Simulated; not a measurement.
# BeHBr+ (quartet): one geometry, many settings

What do other methods and options give for BeHBr+ (quartet) at this geometry, and how long do they take?

Method: the settings change from run to run; program: unnamed code, Gaussian basis.

44 further runs of the same task are left out: 17 for a known fault of the program, 10 that didn't finish, 17 set aside as unsound or not needed. Runs told in other sessions of the task aren't counted.

### 1 The geometry

The geometry is a PBE0/def2-TZVP stationary point (not a proven minimum) of the parent state, kept for this charge and spin. No spin-orbit coupling is included. The filled d shell of Br may be among the frozen orbitals whatever the setting's name suggests.

3 atoms, charge 1, spin multiplicity 4.

Atoms are counted from 1 here; the program's logs count them from 0.

Bond lengths: Br1–Be2 2.083 Å, Be2–H3 1.539 Å. Angles: Br1–Be2–H3 69.7°.

### 2 NEVPT2(9,7)/6-31G

Input file in.yaml:

```yaml
crystal:
  periodic: [false, false, false]
  atoms:
    - {symbol: Br, position_ang: [0.000000, 0.011131, 0.226374]}
    - {symbol: Be, position_ang: [0.000000, -0.239372, -1.841083]}
    - {symbol: H, position_ang: [0.000000, 1.257889, -1.484206]}
basis:
  gaussian: {orbitals: 6-31G}
total_charge: 1
magnetization: {spin_polarized: false, initial_magnetization: 3}
correlation: {method: sc_nevpt2, electrons: valence, active_space: {window: {electrons: 9, orbitals: 7}, states: [{multiplicity: 4, weights: [1, 1, 1]}, {multiplicity: 6, weights: [1]}], root: 0}}
scf: {lower_state_search: off}
```

Launch:

```
> dft run in.yaml --threads 1 --pin off --events-out ev --progress --plain --max-ram 2393MiB
```

The log of the run:

```text
Functional definition: HF
  name "HF"
  cite "Fock, Z. Phys. 61, 126 (1930) doi:10.1007/BF01340294"
  parent pbe
  exchange = exact_x
  correlation = 0
these checks for a lower state are left out or cut short: stability, starts, cluster_reference, orbital_swaps, neighbouring_geometries, increment
685 factors; integrals over basis functions are off by at most 2.0e-7 eV
mean field evaluation 1: about -70389.3048 eV, gradient 9.3e0 eV
mean field evaluation 2: about -70389.3155 eV, gradient 9.3e0 eV
mean field evaluation 4: about -70390.0915 eV, gradient 1.3e0 eV
mean field evaluation 8: about -70390.1354 eV, gradient 4.3e-3 eV
mean field -70390.13536202 eV, -2586.7897624067 hartree, gradient 9.8e-7 eV, S^2 3.750000; 0 other end points of the search recorded, 0 dependent functions left out
reference -70390.13536202 eV, -2586.7897624067 hartree; 21, 18 occupied and 19, 22 virtual orbitals, 685 factors
state -70390.08144766 eV, -2586.7877810906 hartree
state -70389.82154628 eV, -2586.7782298910 hartree
state -70388.16781496 eV, -2586.7174563862 hartree
state -70390.08144766 eV, -2586.7877810906 hartree; corrected -70394.84776027 eV, -2586.9629398484 hartree
state -70389.82154628 eV, -2586.7782298910 hartree; corrected -70394.57316747 eV, -2586.9528487490 hartree
state -70388.16781496 eV, -2586.7174563862 hartree; corrected -70392.91409334 eV, -2586.8918788994 hartree
state -70381.90625456 eV, -2586.4873482855 hartree
state -70381.90625456 eV, -2586.4873482855 hartree; corrected -70386.71286156 eV, -2586.6639878346 hartree
Total energy: -70394.84776027 eV, -2586.9629398484 hartree
Checks for a lower state left out: stability, starts, cluster_reference, orbital_swaps, neighbouring_geometries, increment
```

Wall time 1.2 s (1 thread of AMD EPYC 7B13, shared host).

From the report: 130 determinants; active occupations (of the averaged states) 2.00, 1.95, 1.50, 1.29, 1.01, 0.79, 0.47.

### 3 CCSD on ROHF/def2-mTZVP

Input file in.yaml:

```yaml
crystal:
  periodic: [false, false, false]
  atoms:
    - {symbol: Br, position_ang: [0.000000, 0.011131, 0.226374]}
    - {symbol: Be, position_ang: [0.000000, -0.239372, -1.841083]}
    - {symbol: H, position_ang: [0.000000, 1.257889, -1.484206]}
basis:
  gaussian: {orbitals: def2-mTZVP}
total_charge: 1
magnetization: {spin_polarized: false, initial_magnetization: 3}
correlation: {method: ccsd, electrons: valence}
```

Launched as before.

The log of the run (excerpt; [...] marks lines left out):

```text
Functional definition: HF
  name "HF"
  cite "Fock, Z. Phys. 61, 126 (1930) doi:10.1007/BF01340294"
  parent pbe
[...]
502 factors; integrals over basis functions are off by at most 4.1e-4 eV
[...]
mean field -70400.20634926 eV, -2587.1598643615 hartree, gradient 1.9e-6 eV, S^2 3.750000; 9 other end points of the search recorded, 0 dependent functions left out
[...]
determinant -70400.20634926 eV, -2587.1598643615 hartree, with singles and doubles -70406.75355967 eV, -2587.4004699061 hartree
determinant -70399.98802678 eV, -2587.1518411584 hartree, with singles and doubles -70406.50078407 eV, -2587.3911805742 hartree
determinant -70398.15141752 eV, -2587.0843470130 hartree, with singles and doubles -70404.74114139 eV, -2587.3265148985 hartree
determinant -70397.92489732 eV, -2587.0760225493 hartree, with singles and doubles -70404.42344854 eV, -2587.3148399015 hartree
determinant -70397.61047257 eV, -2587.0644676528 hartree, with singles and doubles -70404.12934299 eV, -2587.3040317222 hartree
determinant -70400.20634926 eV, -2587.1598643615 hartree, with singles and doubles -70406.75355601 eV, -2587.4004697717 hartree
determinant -70399.98802678 eV, -2587.1518411584 hartree, with singles and doubles -70406.50166108 eV, -2587.3912128039 hartree
9 core orbitals not correlated: weight in the atoms' cores, before any rotation towards them, 1.000 or more for the frozen orbitals, at most 0.000 for the correlated occupied ones
reference -70400.20634926 eV, -2587.1598643615 hartree; 12, 9 occupied and 29, 32 virtual orbitals, 502 factors
second order -6.06195673 eV of doubles, -0.11387265 eV of singles
cycle   1  -6.54720498 eV  change    1.8e-6 eV  update   2.4e-6
Total energy: -70406.75355424 eV, -2587.4004697068 hartree
```

Wall time 7 s (1 thread of AMD EPYC 7B13, shared host).

From the report: correlation -6.5472 eV; T1 0.016; largest double amplitude 0.03.

### 4 CCSDT on ROHF/cc-pVDZ

Edit in.yaml of step 3 so:

```diff
@@ -7,5 +7,7 @@
 basis:
-  gaussian: {orbitals: def2-mTZVP}
+  gaussian: {orbitals: cc-pVDZ}
 total_charge: 1
 magnetization: {spin_polarized: false, initial_magnetization: 3}
-correlation: {method: ccsd, electrons: valence}
+correlation: {method: ccsdt, electrons: outside_noble_gas}
+accuracy: high
+scf: {lower_state_search: off}
```

Same command.

The log of the run (excerpt; [...] marks lines left out):

```text
Functional definition: HF
  name "HF"
  cite "Fock, Z. Phys. 61, 126 (1930) doi:10.1007/BF01340294"
  parent pbe
[...]
915 factors; integrals over basis functions are off by at most 4.6e-9 eV
[...]
mean field -70399.69167151 eV, -2587.1409503032 hartree, gradient 2.1e-8 eV, S^2 3.750000; 0 other end points of the search recorded, 0 dependent functions left out
15 core orbitals not correlated: weight in the atoms' cores, before any rotation towards them, 1.000 or more for the frozen orbitals, at most 0.000 for the correlated occupied ones
reference -70399.69167151 eV, -2587.1409503032 hartree; 6, 3 occupied and 25, 28 virtual orbitals, 915 factors
second order -3.05283950 eV of doubles, -0.10842410 eV of singles
cycle   1  -3.54562171 eV  change   -3.8e-1 eV  update   5.7e-2
[...]
cycle  33  -3.81428906 eV  change  -3.2e-10 eV  update  8.2e-10
Total energy: -70403.50596057 eV, -2587.2811228406 hartree
Checks for a lower state left out: stability, starts, cluster_reference, orbital_swaps, neighbouring_geometries, increment
```

Run time: 6 s. Hardware: 1 thread of AMD EPYC 7B13, shared host.

From the report: correlation -3.8143 eV; T1 0.030; largest double amplitude 0.04.

### 5 CCSDT(Q) on UHF/cc-pVDZ

Edit in.yaml of step 4 so:

```diff
@@ -9,5 +9,5 @@
 total_charge: 1
-magnetization: {spin_polarized: false, initial_magnetization: 3}
-correlation: {method: ccsdt, electrons: outside_noble_gas}
-accuracy: high
+magnetization: {spin_polarized: true, initial_magnetization: 3}
+correlation: {method: ccsdt_q, electrons: outside_noble_gas}
 scf: {lower_state_search: off}
+output: {forces: true}
```

Same command.

The log of the run (excerpt; [...] marks lines left out):

```text
Functional definition: HF
  name "HF"
  cite "Fock, Z. Phys. 61, 126 (1930) doi:10.1007/BF01340294"
  parent pbe
[...]
879 factors; integrals over basis functions are off by at most 1.7e-7 eV
[...]
mean field -70399.85569657 eV, -2587.1469781128 hartree, gradient 2.1e-6 eV, S^2 3.762544; 0 other end points of the search recorded, 0 dependent functions left out
15 core orbitals not correlated: weight in the atoms' cores, before any rotation towards them, 1.000 or more for the frozen orbitals, at most 0.000 for the correlated occupied ones
reference -70399.85569657 eV, -2587.1469781128 hartree; 6, 3 occupied and 25, 28 virtual orbitals, 879 factors
second order -2.99414005 eV of doubles, -0.00000000 eV of singles
cycle   1  -3.38743973 eV  change   -3.9e-1 eV  update   5.5e-2
[...]
cycle  25  -3.65390852 eV  change    5.2e-8 eV  update   9.8e-8
perturbative correction -0.00544615 eV, -0.0002001425 hartree
[...]
Total energy: -70403.51505124 eV, -2587.2814569166 hartree
Atom 0 at     0.000000     0.011131     0.226374 Å, force     0.000000    -0.045237     2.512782 eV/Å
Atom 1 at     0.000000    -0.239372    -1.841083 Å, force     0.000000    -0.690503    -2.205274 eV/Å
Atom 2 at     0.000000     1.257889    -1.484206 Å, force    -0.000000     0.735740    -0.307507 eV/Å
Dipole moment:    -0.000000     0.228556    -0.374379 e Å
Checks for a lower state left out: starts, cluster_reference, orbital_swaps, neighbouring_geometries, increment
```

It took 64 s on 1 thread of AMD EPYC 7B13, shared host; peak memory 0.75 GiB.

From the report: ⟨S²⟩ of the determinant 3.763 (pure quartet: 3.75); correlation -3.6594 eV; T1 0.022; largest double amplitude 0.04.

### 6 All runs side by side

Where basis and cores are those of an earlier UCCSDT(Q)/cc-pVDZ run (-70403.5151 eV), and the records show the same count of frozen orbitals and kind of state, the miss against it is given; a blank cell means that this couldn't be shown.

| level | correlated | functions | energy (eV) | from UCCSDT(Q) (meV) | time |
| --- | --- | --- | --- | --- | --- |
| NEVPT2(9,7)/6-31G (lowest root of an average) | valence | 40 | -70394.8478 |  | 1.2 s |
| CCSD on ROHF/def2-mTZVP | valence | 50 | -70406.7536 |  | 7 s |
| CCSDT on ROHF/cc-pVDZ | outside noble gas | 46 | -70403.5060 | 9.1 | 6 s |
| CCSDT(Q) on UHF/cc-pVDZ | outside noble gas | 46 | -70403.5151 | 0.0 | 64 s |

### 7 Summary of results

| quantity | value |
| --- | --- |
| runs | 4 |
| quickest | NEVPT2(9,7)/6-31G (lowest root of an average), 1.2 s |
| slowest | CCSDT(Q) on UHF/cc-pVDZ, 64 s |

In words: Total energies in different bases, with other cores or another treatment of relativity can't be set against each other. «valence» and «outside noble gas» are the program's key words; the logs give how many orbitals each freezes, and for Ga to Kr the 3d shell needn't follow the word's plain sense. CCSDT(Q) on UHF/cc-pVDZ took 54 times as long as NEVPT2(9,7)/6-31G (lowest root of an average); the jobs differ in more than the method. Among the correlated runs with a miss given, it spans +0 to +9 meV.
